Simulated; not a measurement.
# Ionising praseodymium step by step, Pr to Pr¹⁹⁺

Wanted: the ionisation ladder of praseodymium and its errors against NIST. Each value is a difference of total energies (Δ-SCF).

The numbers are computed with a radial shooting solver on a logarithmic mesh, Libxc functionals (Dirac Kohn-Sham, BLYP, spin-unpolarised, spherical densities, finite nucleus; open shells fill j = l - 1/2 first), except any that are marked as measured or tabulated.

### Step 1. What is computed

* element: praseodymium (Z = 59)
* charges: 0 to 19
* first configuration: [Xe] 4f3 6s2
* last configuration: [Kr] 4d4

### Step 2. Pr, [Xe] 4f3 6s2

Settings of this run:

```text
Z 59
configuration [Xe] 4f3 6s2
relativity Dirac
functional b88,lyp
spin unpolarised
j_filling energy
nucleus finite rms 4.8919 fm
c 137.035999084
```

### Step 3. Pr⁺, [Xe] 4f3 6s1

Changes since step 2:

```diff
@@ -1,3 +1,3 @@
 Z 59
-configuration [Xe] 4f3 6s2
+configuration [Xe] 4f3 6s1
 relativity Dirac
```

### Step 4. Pr²⁺, [Xe] 4f3

Changes since step 3:

```diff
@@ -1,3 +1,3 @@
 Z 59
-configuration [Xe] 4f3 6s1
+configuration [Xe] 4f3
 relativity Dirac
```

### Step 5. Pr³⁺, [Xe] 4f2

Changes since step 4:

```diff
@@ -1,3 +1,3 @@
 Z 59
-configuration [Xe] 4f3
+configuration [Xe] 4f2
 relativity Dirac
```

### Step 6. Pr⁴⁺, [Xe] 4f1

Changes since step 5:

```diff
@@ -1,3 +1,3 @@
 Z 59
-configuration [Xe] 4f2
+configuration [Xe] 4f1
 relativity Dirac
```

### Step 7. Pr⁵⁺, [Xe]

Changes since step 6:

```diff
@@ -1,3 +1,3 @@
 Z 59
-configuration [Xe] 4f1
+configuration [Xe]
 relativity Dirac
```

### Step 8. Pr⁶⁺, [Kr] 4d10 4f1 5s2 5p4

Changes since step 7:

```diff
@@ -1,3 +1,3 @@
 Z 59
-configuration [Xe]
+configuration [Kr] 4d10 4f1 5s2 5p4 6s0 5d0
 relativity Dirac
```

### Step 9. Pr⁷⁺, [Kr] 4d10 4f1 5s2 5p3

Changes since step 8:

```diff
@@ -1,3 +1,3 @@
 Z 59
-configuration [Kr] 4d10 4f1 5s2 5p4 6s0 5d0
+configuration [Kr] 4d10 4f1 5s2 5p3 6s0 5d0
 relativity Dirac
```

### Step 10. Pr⁸⁺, [Kr] 4d10 4f1 5s2 5p2

Changes since step 9:

```diff
@@ -1,3 +1,3 @@
 Z 59
-configuration [Kr] 4d10 4f1 5s2 5p3 6s0 5d0
+configuration [Kr] 4d10 4f1 5s2 5p2
 relativity Dirac
```

### Step 11. Pr⁹⁺, [Kr] 4d10 4f2 5s2

Changes since step 10:

```diff
@@ -1,3 +1,3 @@
 Z 59
-configuration [Kr] 4d10 4f1 5s2 5p2
+configuration [Kr] 4d10 4f2 5s2 5p0 6s0
 relativity Dirac
```

### Step 12. Pr¹⁰⁺, [Kr] 4d10 5s2 5p1

Changes since step 11:

```diff
@@ -1,3 +1,3 @@
 Z 59
-configuration [Kr] 4d10 4f2 5s2 5p0 6s0
+configuration [Kr] 4d10 5s2 5p1
 relativity Dirac
```

### Step 13. Pr¹¹⁺, [Kr] 4d10 5s2

Changes since step 12:

```diff
@@ -1,3 +1,3 @@
 Z 59
-configuration [Kr] 4d10 5s2 5p1
+configuration [Kr] 4d10 5s2
 relativity Dirac
```

### Step 14. Pr¹²⁺, [Kr] 4d10 5s1

Changes since step 13:

```diff
@@ -1,3 +1,3 @@
 Z 59
-configuration [Kr] 4d10 5s2
+configuration [Kr] 4d10 5s1
 relativity Dirac
```

### Step 15. Pr¹³⁺, [Kr] 4d10

Changes since step 14:

```diff
@@ -1,3 +1,3 @@
 Z 59
-configuration [Kr] 4d10 5s1
+configuration [Kr] 4d10 5s0 5p0
 relativity Dirac
```

### Step 16. Pr¹⁴⁺, [Kr] 4d9

Changes since step 15:

```diff
@@ -1,3 +1,3 @@
 Z 59
-configuration [Kr] 4d10 5s0 5p0
+configuration [Kr] 4d9
 relativity Dirac
```

### Step 17. Pr¹⁵⁺, [Kr] 4d8

Changes since step 16:

```diff
@@ -1,3 +1,3 @@
 Z 59
-configuration [Kr] 4d9
+configuration [Kr] 4d8
 relativity Dirac
```

### Step 18. Pr¹⁶⁺, [Kr] 4d7

Changes since step 17:

```diff
@@ -1,3 +1,3 @@
 Z 59
-configuration [Kr] 4d8
+configuration [Kr] 4d7
 relativity Dirac
```

### Step 19. Pr¹⁷⁺, [Kr] 4d6

Changes since step 18:

```diff
@@ -1,3 +1,3 @@
 Z 59
-configuration [Kr] 4d7
+configuration [Kr] 4d6
 relativity Dirac
```

### Step 20. Pr¹⁸⁺, [Kr] 4d5

Changes since step 19:

```diff
@@ -1,3 +1,3 @@
 Z 59
-configuration [Kr] 4d6
+configuration [Kr] 4d5 5s0 5p0
 relativity Dirac
```

### Step 21. Pr¹⁹⁺, [Kr] 4d4

Changes since step 20:

```diff
@@ -1,3 +1,3 @@
 Z 59
-configuration [Kr] 4d5 5s0 5p0
+configuration [Kr] 4d4
 relativity Dirac
```

Before running it: what results should come out? Wanted: for each run, species; configuration; Δ-SCF; −ε(HOMO); NIST; error.

The runs gave:

```
species          configuration  Δ-SCF (eV)  −ε(HOMO) (eV)          NIST (eV)  error (%)
     Pr           [Xe] 4f3 6s2       5.644          1.111  5.470 (semi-emp.)       +3.2
    Pr⁺           [Xe] 4f3 6s1      10.718          6.937  10.63 (semi-emp.)       +0.8
   Pr²⁺               [Xe] 4f3      21.499         13.795      21.624 (exp.)       -0.6
   Pr³⁺               [Xe] 4f2      38.952         29.758  38.98 (semi-emp.)       -0.1
   Pr⁴⁺               [Xe] 4f1      58.899         48.554  57.53 (semi-emp.)       +2.4
   Pr⁵⁺                   [Xe]      87.958         75.331        82 (theory)       +7.3
   Pr⁶⁺  [Kr] 4d10 4f1 5s2 5p4      94.272         79.572        97 (theory)       -2.8
   Pr⁷⁺  [Kr] 4d10 4f1 5s2 5p3      108.74         96.084       112 (theory)       -2.9
   Pr⁸⁺  [Kr] 4d10 4f1 5s2 5p2      134.78         113.21       131 (theory)       +2.9
   Pr⁹⁺      [Kr] 4d10 4f2 5s2      137.53         125.17       148 (theory)       -7.1
  Pr¹⁰⁺      [Kr] 4d10 5s2 5p1      163.09         154.91       162 (theory)       +0.7
  Pr¹¹⁺          [Kr] 4d10 5s2      200.81         192.01       196 (theory)       +2.5
  Pr¹²⁺          [Kr] 4d10 5s1      218.70         209.66  217.0 (semi-emp.)       +0.8
  Pr¹³⁺              [Kr] 4d10      349.74         334.15       350 (theory)       -0.1
  Pr¹⁴⁺               [Kr] 4d9      381.40         365.45       378 (theory)       +0.9
  Pr¹⁵⁺               [Kr] 4d8      413.76         397.46       412 (theory)       +0.4
  Pr¹⁶⁺               [Kr] 4d7      446.81         430.17       445 (theory)       +0.4
  Pr¹⁷⁺               [Kr] 4d6      480.53         463.56       478 (theory)       +0.5
  Pr¹⁸⁺               [Kr] 4d5      514.91         497.61       516 (theory)       -0.2
```

In words: Reference values: NIST Atomic Spectra Database (exp. measured, semi-emp. semi-empirical, theory a theoretical value adopted there). Per unit of the charge left behind, the cost jumps most at Pr¹³⁺ ([Kr] 4d10): from 218.70 to 349.74 eV. There the highest level belongs to another shell. The Δ-SCF values miss the measured or semi-empirical entries by +1.1 % in the signed mean; the largest miss is +3.2 % (Pr). Minus the highest eigenvalue gives 20 to 97 % of the Δ-SCF value along the ladder. Spin polarisation and multiplet splitting are left out, so open shells lie too high by an amount that depends on their filling.

**Sources of the measured values.**

From NIST Atomic Spectra Database: ionisation energy of Pr²⁺ 21.6237 ± 0.0025 eV.

Cost: 20 timed runs behind this needed 0.1 to 0.22 s of wall time each (median 0.13 s), on one thread (processor not recorded).
